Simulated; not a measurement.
# NaBr (singlet): wave-function methods side by side at distance Br1–Na2 = 3.530 Å, cc-pVDZ

How much of the correlation energy of NaBr (singlet) does each wave-function method recover here?

Computed with an electronic-structure code, Gaussian basis. Level: cc-pVDZ, core rule «outside noble gas», up to 19 orbitals frozen.

To be run: UHF; CCSD(T) on RHF; BCCD(T) on RHF; CISD; CCSDT(Q) on RHF; CCSDTQ on RHF; CASSCF and MRCISD+Q, 2 electrons in 2 orbitals; CASSCF and NEVPT2, 2 electrons in 2 orbitals.

54 further runs of the same task are left out: 33 for a known fault of the program, 19 that didn't finish, 2 set aside as unsound or not needed. Runs told in other sessions of the task aren't counted.

### Step 1. The geometry

The geometry derives from a PBE0/def2-TZVP stationary point (not a proven minimum). One bond is set to the value named and the two fragments are kept rigid. No spin-orbit coupling is included. The filled d shell of Br may be among the frozen orbitals whatever the setting's name suggests.

2 atoms, charge 0, spin multiplicity 1.

Atoms are counted from 1 here; the program's logs count them from 0.

No contacts short enough for the rule that draws bonds.

Geometry (Å):

```xyz
2

Br    0.0000    0.0000    0.0000
Na    0.0000    0.0000    3.5300
```

In the tables R marks a restricted determinant and U an unrestricted one; 'pair' is the active space of 2 electrons in 2 orbitals; energies count from the table's Hartree-Fock row.

### Step 2. UHF

Contents of in.yaml:

```yaml
crystal:
  periodic: [false, false, false]
  atoms:
    - {symbol: Br, position_ang: [0.000000, 0.000000, 0.000000]}
    - {symbol: Na, position_ang: [0.000000, 0.000000, 3.530000]}
basis:
  gaussian: {orbitals: cc-pVDZ}
magnetization: {spin_polarized: true, initial_magnetization: 0}
hamiltonian: {xc: hf}
output: {orbitals: {seedname: orbitals}}
```

Started as:

```
$ dft run in.yaml --threads 1 --pin off --events-out ev --progress --plain --max-ram 2393MiB
```

What it wrote:

```text
Functional definition: HF
  name "HF"
  cite "Fock, Z. Phys. 61, 126 (1930) doi:10.1007/BF01340294"
  parent pbe
  exchange = exact_x
  correlation = 0
482 factors; integrals over basis functions are off by at most 3.5e-4 eV
mean field evaluation 1: about -74402.7921 eV, gradient 1.0e1 eV
mean field evaluation 2: about -74402.7928 eV, gradient 1.0e1 eV
mean field evaluation 4: about -74403.6542 eV, gradient 5.4e-1 eV
mean field evaluation 8: about -74403.6601 eV, gradient 1.8e-3 eV
mean field -74403.66014313 eV, -2734.2840776479 hartree, gradient 1.4e-5 eV, S^2 0.000000; 0 other end points of the search recorded, 0 dependent functions left out
reference -74403.66014313 eV, -2734.2840776479 hartree; 23, 23 occupied and 22, 22 virtual orbitals, 482 factors
Total energy: -74403.66014313 eV, -2734.2840776479 hartree
```

It took 0.51 s on 1 thread of INTEL XEON PLATINUM 8581C at 2.10GHz, shared host.

From the report: ⟨S²⟩ of the determinant 0.000 (pure singlet: 0.00).

The unrestricted search falls back on the restricted solution.

### Step 3. CCSD(T) on RHF

Contents of in.yaml:

```yaml
crystal:
  periodic: [false, false, false]
  atoms:
    - {symbol: Br, position_ang: [0.000000, 0.000000, 0.000000]}
    - {symbol: Na, position_ang: [0.000000, 0.000000, 3.530000]}
basis:
  gaussian: {orbitals: cc-pVDZ}
magnetization: {spin_polarized: false}
correlation: {method: ccsd_t, electrons: outside_noble_gas}
```

The command is unchanged.

What it wrote, cut to the lines that bear on the results:

```text
Functional definition: HF
  name "HF"
  cite "Fock, Z. Phys. 61, 126 (1930) doi:10.1007/BF01340294"
  parent pbe
[...]
482 factors; integrals over basis functions are off by at most 3.5e-4 eV
[...]
mean field -74403.66014313 eV, -2734.2840776479 hartree, gradient 6.2e-6 eV, S^2 0.000000; 0 other end points of the search recorded, 0 dependent functions left out
19 core orbitals not correlated: weight in the atoms' cores, before any rotation towards them, 1.000 or more for the frozen orbitals, at most 0.000 for the correlated occupied ones
reference -74403.66014313 eV, -2734.2840776479 hartree; 4, 4 occupied and 22, 22 virtual orbitals, 482 factors
second order -3.26886600 eV of doubles, -0.00000000 eV of singles
cycle   1  -3.49202635 eV  change   -2.2e-1 eV  update   4.0e-2
[...]
cycle  11  -3.55440744 eV  change   -6.7e-7 eV  update   6.2e-6
perturbative correction -0.04847049 eV, -0.0017812576 hartree
Total energy: -74407.26302107 eV, -2734.4164809698 hartree
```

Wall time 0.57 s (1 thread of INTEL XEON PLATINUM 8581C at 2.10GHz, shared host).

From the report: correlation -3.6029 eV; T1 0.015; largest double amplitude 0.04.

### Step 4. BCCD(T) on RHF

in.yaml: that of step 3 with these lines changed.

```diff
@@ -8,2 +8,2 @@
 magnetization: {spin_polarized: false}
-correlation: {method: ccsd_t, electrons: outside_noble_gas}
+correlation: {method: bccd_t, electrons: outside_noble_gas}
```

The command is unchanged.

What it wrote, cut to the lines that bear on the results:

```text
Functional definition: HF
  name "HF"
  cite "Fock, Z. Phys. 61, 126 (1930) doi:10.1007/BF01340294"
  parent pbe
[...]
482 factors; integrals over basis functions are off by at most 3.5e-4 eV
[...]
mean field -74403.66014313 eV, -2734.2840776479 hartree, gradient 6.2e-6 eV, S^2 0.000000; 0 other end points of the search recorded, 0 dependent functions left out
19 core orbitals not correlated: weight in the atoms' cores, before any rotation towards them, 1.000 or more for the frozen orbitals, at most 0.000 for the correlated occupied ones
reference -74403.66014313 eV, -2734.2840776479 hartree; 4, 4 occupied and 22, 22 virtual orbitals, 482 factors
second order -3.26886600 eV of doubles, -0.00000000 eV of singles
cycle   1  -3.49477077 eV  change   -2.3e-1 eV  update   4.0e-2
[...]
cycle  11  -3.55216836 eV  change    7.3e-7 eV  update   5.5e-6
perturbative correction -0.05049988 eV, -0.0018558362 hartree
Total energy: -74407.26281137 eV, -2734.4164732635 hartree
```

Run time: 0.61 s. Hardware: 1 thread of INTEL XEON PLATINUM 8581C at 2.10GHz, shared host.

From the report: correlation -3.6027 eV; largest double amplitude 0.04.

### Step 5. CISD

in.yaml: that of step 4 with these lines changed.

```diff
@@ -7,3 +7,2 @@
   gaussian: {orbitals: cc-pVDZ}
-magnetization: {spin_polarized: false}
-correlation: {method: bccd_t, electrons: outside_noble_gas}
+correlation: {active_space: {ras: {orbitals: [4, 0, 22], electrons: 8, max_holes: 2, max_particles: 2}, fixed_orbitals: true}}
```

The command is unchanged.

What it wrote:

```text
Functional definition: HF
  name "HF"
  cite "Fock, Z. Phys. 61, 126 (1930) doi:10.1007/BF01340294"
  parent pbe
  exchange = exact_x
  correlation = 0
482 factors; integrals over basis functions are off by at most 3.5e-4 eV
mean field evaluation 1: about -74402.7842 eV, gradient 1.4e1 eV
mean field evaluation 2: about -74402.7862 eV, gradient 1.4e1 eV
mean field evaluation 4: about -74403.6498 eV, gradient 7.4e-1 eV
mean field evaluation 8: about -74403.6601 eV, gradient 5.3e-2 eV
mean field -74403.66014313 eV, -2734.2840776479 hartree, gradient 6.2e-6 eV, S^2 0.000000; 0 other end points of the search recorded, 0 dependent functions left out
reference -74403.66014313 eV, -2734.2840776479 hartree; 23, 23 occupied and 22, 22 virtual orbitals, 482 factors
state -74407.07343281 eV, -2734.4095137300 hartree
Total energy: -74407.07343281 eV, -2734.4095137300 hartree
```

Run time: 0.75 s. Hardware: 1 thread of INTEL XEON PLATINUM 8581C at 2.10GHz, shared host.

From the report: 2,827 determinants.

### Step 6. CCSDT(Q) on RHF

Contents of in.yaml:

```yaml
crystal:
  periodic: [false, false, false]
  atoms:
    - {symbol: Br, position_ang: [0.000000, 0.000000, 0.000000]}
    - {symbol: Na, position_ang: [0.000000, 0.000000, 3.530000]}
basis:
  gaussian: {orbitals: cc-pVDZ}
magnetization: {spin_polarized: false}
correlation: {method: ccsdt_q, electrons: outside_noble_gas}
```

Same command.

What it wrote, cut to the lines that bear on the results:

```text
Functional definition: HF
  name "HF"
  cite "Fock, Z. Phys. 61, 126 (1930) doi:10.1007/BF01340294"
  parent pbe
[...]
820 factors; integrals over basis functions are off by at most 8.7e-8 eV
[...]
mean field -74403.66017723 eV, -2734.2840789010 hartree, gradient 2.9e-6 eV, S^2 0.000000; 0 other end points of the search recorded, 0 dependent functions left out
19 core orbitals not correlated: weight in the atoms' cores, before any rotation towards them, 1.000 or more for the frozen orbitals, at most 0.000 for the correlated occupied ones
reference -74403.66017723 eV, -2734.2840789010 hartree; 4, 4 occupied and 22, 22 virtual orbitals, 820 factors
second order -3.26886294 eV of doubles, -0.00000000 eV of singles
cycle   1  -3.49202512 eV  change   -2.2e-1 eV  update   4.7e-2
[...]
cycle  17  -3.60829379 eV  change    1.9e-7 eV  update   4.2e-7
perturbative correction -0.00834054 eV, -0.0003065093 hartree
Total energy: -74407.27681157 eV, -2734.4169877614 hartree
```

Run time: 1.5 s. Hardware: 1 thread of INTEL XEON PLATINUM 8581C at 2.10GHz, shared host.

From the report: correlation -3.6166 eV; T1 0.017; largest double amplitude 0.04.

### Step 7. CCSDTQ on RHF

in.yaml: that of step 6 with these lines changed.

```diff
@@ -8,2 +8,2 @@
 magnetization: {spin_polarized: false}
-correlation: {method: ccsdt_q, electrons: outside_noble_gas}
+correlation: {method: ccsdtq, electrons: outside_noble_gas}
```

Launched as before.

What it wrote, cut to the lines that bear on the results:

```text
Functional definition: HF
  name "HF"
  cite "Fock, Z. Phys. 61, 126 (1930) doi:10.1007/BF01340294"
  parent pbe
[...]
820 factors; integrals over basis functions are off by at most 8.7e-8 eV
[...]
mean field -74403.66017723 eV, -2734.2840789010 hartree, gradient 2.9e-6 eV, S^2 0.000000; 0 other end points of the search recorded, 0 dependent functions left out
19 core orbitals not correlated: weight in the atoms' cores, before any rotation towards them, 1.000 or more for the frozen orbitals, at most 0.000 for the correlated occupied ones
reference -74403.66017723 eV, -2734.2840789010 hartree; 4, 4 occupied and 22, 22 virtual orbitals, 820 factors
second order -3.26886294 eV of doubles, -0.00000000 eV of singles
cycle   1  -3.49202512 eV  change   -2.2e-1 eV  update   4.7e-2
[...]
cycle  24  -3.61652033 eV  change   -2.2e-8 eV  update   5.2e-7
Total energy: -74407.27669756 eV, -2734.4169835718 hartree
```

Wall time 22 s (1 thread of INTEL XEON PLATINUM 8581C at 2.10GHz, shared host); peak memory 0.28 GiB.

From the report: correlation -3.6165 eV; T1 0.017; largest double amplitude 0.04.

### Step 8. CASSCF and MRCISD+Q, 2 electrons in 2 orbitals

in.yaml: that of step 7 with these lines changed.

```diff
@@ -7,3 +7,2 @@
   gaussian: {orbitals: cc-pVDZ}
-magnetization: {spin_polarized: false}
-correlation: {method: ccsdtq, electrons: outside_noble_gas}
+correlation: {method: fic_mrcisd_q, electrons: outside_noble_gas, active_space: {window: {electrons: 2, orbitals: 2}}}
```

Same command.

What it wrote, cut to the lines that bear on the results:

```text
Functional definition: HF
  name "HF"
  cite "Fock, Z. Phys. 61, 126 (1930) doi:10.1007/BF01340294"
  parent pbe
[...]
482 factors; integrals over basis functions are off by at most 3.5e-4 eV
[...]
mean field -74403.66014313 eV, -2734.2840776479 hartree, gradient 6.2e-6 eV, S^2 0.000000; 0 other end points of the search recorded, 0 dependent functions left out
reference -74403.66014313 eV, -2734.2840776479 hartree; 23, 23 occupied and 22, 22 virtual orbitals, 482 factors
state -74403.84235786 eV, -2734.2907739156 hartree
contracted CI cycle   1: correlation 0.00000000 eV, 0.0000000000 hartree, residual 1.42e1 eV
contracted CI cycle   2: correlation -3.17199519 eV, -0.1165686732 hartree, residual 2.06e0 eV
contracted CI cycle   3: correlation -3.25095936 eV, -0.1194705528 hartree, residual 6.15e-1 eV
[...]
contracted CI cycle   3: correlation -3.26501571 eV, -0.1199871143 hartree, residual 4.37e-1 eV
contracted CI cycle   4: correlation -3.26975513 eV, -0.1201612847 hartree, residual 1.41e-1 eV
contracted CI cycle   5: correlation -3.27038617 eV, -0.1201844750 hartree, residual 5.58e-2 eV
contracted CI cycle   6: correlation -3.27048556 eV, -0.1201881274 hartree, residual 2.62e-2 eV
contracted CI cycle   7: correlation -3.27050300 eV, -0.1201887683 hartree, residual 8.03e-3 eV
contracted CI cycle   8: correlation -3.27050467 eV, -0.1201888297 hartree, residual 3.05e-3 eV
contracted CI cycle   9: correlation -3.27050493 eV, -0.1201888392 hartree, residual 9.78e-4 eV
contracted CI cycle  10: correlation -3.27050495 eV, -0.1201888401 hartree, residual 3.32e-4 eV
state -74403.81387602 eV, -2734.2897272272 hartree; corrected -74407.27651984 eV, -2734.4169770405 hartree
state -74403.84235786 eV, -2734.2907739156 hartree; corrected -74407.28773094 eV, -2734.4173890408 hartree
Total energy: -74407.28773094 eV, -2734.4173890408 hartree
```

Run time: 2.1 s. Hardware: 1 thread of INTEL XEON PLATINUM 8581C at 2.10GHz, shared host.

From the report: 4 determinants; active occupations 1.99, 0.01.

### Step 9. CASSCF and NEVPT2, 2 electrons in 2 orbitals

Contents of in.yaml:

```yaml
crystal:
  periodic: [false, false, false]
  atoms:
    - {symbol: Br, position_ang: [0.000000, 0.000000, 0.000000]}
    - {symbol: Na, position_ang: [0.000000, 0.000000, 3.530000]}
basis:
  gaussian: {orbitals: cc-pVDZ}
correlation: {method: sc_nevpt2, electrons: outside_noble_gas, active_space: {window: {electrons: 2, orbitals: 2}}}
```

Launched as before.

What it wrote, cut to the lines that bear on the results:

```text
Functional definition: HF
  name "HF"
  cite "Fock, Z. Phys. 61, 126 (1930) doi:10.1007/BF01340294"
  parent pbe
[...]
482 factors; integrals over basis functions are off by at most 3.5e-4 eV
[...]
mean field -74403.66014313 eV, -2734.2840776479 hartree, gradient 6.2e-6 eV, S^2 0.000000; 0 other end points of the search recorded, 0 dependent functions left out
reference -74403.66014313 eV, -2734.2840776479 hartree; 23, 23 occupied and 22, 22 virtual orbitals, 482 factors
state -74403.84235786 eV, -2734.2907739156 hartree
state -74403.84235786 eV, -2734.2907739156 hartree; corrected -74406.90336310 eV, -2734.4032637833 hartree
state -74403.81387602 eV, -2734.2897272272 hartree
state -74403.81387602 eV, -2734.2897272272 hartree; corrected -74406.92424698 eV, -2734.4040312517 hartree
state -74403.81387602 eV, -2734.2897272272 hartree; corrected -74406.92424698 eV, -2734.4040312517 hartree
the orbitals are reached from a further start. From the first start the search ends at -74403.84235090 eV, -2734.2907736599 hartree
WARN: the results are in doubt because another end's mean lies 0.028 eV lower, and its corrected mean 0.021 eV higher
Total energy: -74406.92424698 eV, -2734.4040312517 hartree
In doubt: another end's mean lies 0.028 eV lower, and its corrected mean 0.021 eV higher
```

Wall time 1.8 s (1 thread of INTEL XEON PLATINUM 8581C at 2.10GHz, shared host).

From the report: 2 determinants; active occupations 1.99, 0.01. Mind the lines of doubt at the end of the log.

### Step 10. Misses and costs

The yardstick is RCCSDTQ, where the cluster series has nearly closed. Rows without a time are mean-field rows or come out of runs for another level: lower rungs of the coupled-cluster runs, CASSCF and MRCISD of the multireference runs, or the Hartree-Fock search.

Differences are taken before rounding.

```
       method  energy from the lowest RHF (kJ/mol)  from RCCSDTQ (kJ/mol)    time
          RHF                                  0.0                 +348.9        
         RMP2                               -315.4                  +33.5        
         CISD                               -329.3                  +19.6  0.75 s
        RCCSD                               -342.9                   +6.0        
     RCCSD(T)                               -347.6                   +1.3  0.57 s
      BCCD(T)                               -347.6                   +1.3  0.61 s
       RCCSDT                               -348.2                   +0.8        
    RCCSDT(Q)                               -349.0                    0.0   1.5 s
      RCCSDTQ                               -348.9                      0    22 s
  CASSCF pair                                -17.6                 +331.4        
  MRCISD pair                               -332.2                  +16.7        
MRCISD+Q pair                               -350.0                   -1.1   2.1 s
```

Among the levels timed on like hardware and quicker than the yardstick, those that no quicker one beats, quickest first: RCCSD(T) (0.57 s, +1.3 kJ/mol); RCCSDT(Q) (1.5 s, 0.0 kJ/mol).

Not comparable, so not listed: CASSCF and NEVPT2, 2 electrons in 2 orbitals (they don't share determinant, frozen orbitals or solution with the rows shown, or repeat one).

### Step 11. Summary of results

```
                         quantity                                                value
      RCCSDTQ from the RHF energy                                           -3.6166 eV
                RMP2 from RCCSDTQ                                         +33.5 kJ/mol
               RCCSD from RCCSDTQ                                          +6.0 kJ/mol
            RCCSD(T) from RCCSDTQ                                          +1.3 kJ/mol
           RCCSDT(Q) from RCCSDTQ                                           0.0 kJ/mol
       MRCISD+Q pair from RCCSDTQ                                          -1.1 kJ/mol
levels within 1 kcal/mol (43 meV)  RCCSD(T), BCCD(T), RCCSDT, RCCSDT(Q), MRCISD+Q pair
                    T1 diagnostic                                                0.015
```

**Reading.** RCCSD(T) lands +1.3 kJ/mol from the yardstick (0.4 % of the correlation energy). These misses are within one basis, not against nature.

RCCSDT(Q) reaches 0.0 kJ/mol from the reference in 1.5 s, where RCCSDTQ took 22 s; the quickest level in the cost chart, RCCSD(T), takes 0.57 s and misses by 1.3 kJ/mol.

Hardware for the timed runs behind this: one thread of Intel Xeon Platinum 8581C. The machines were shared with other jobs. The program was a development build.
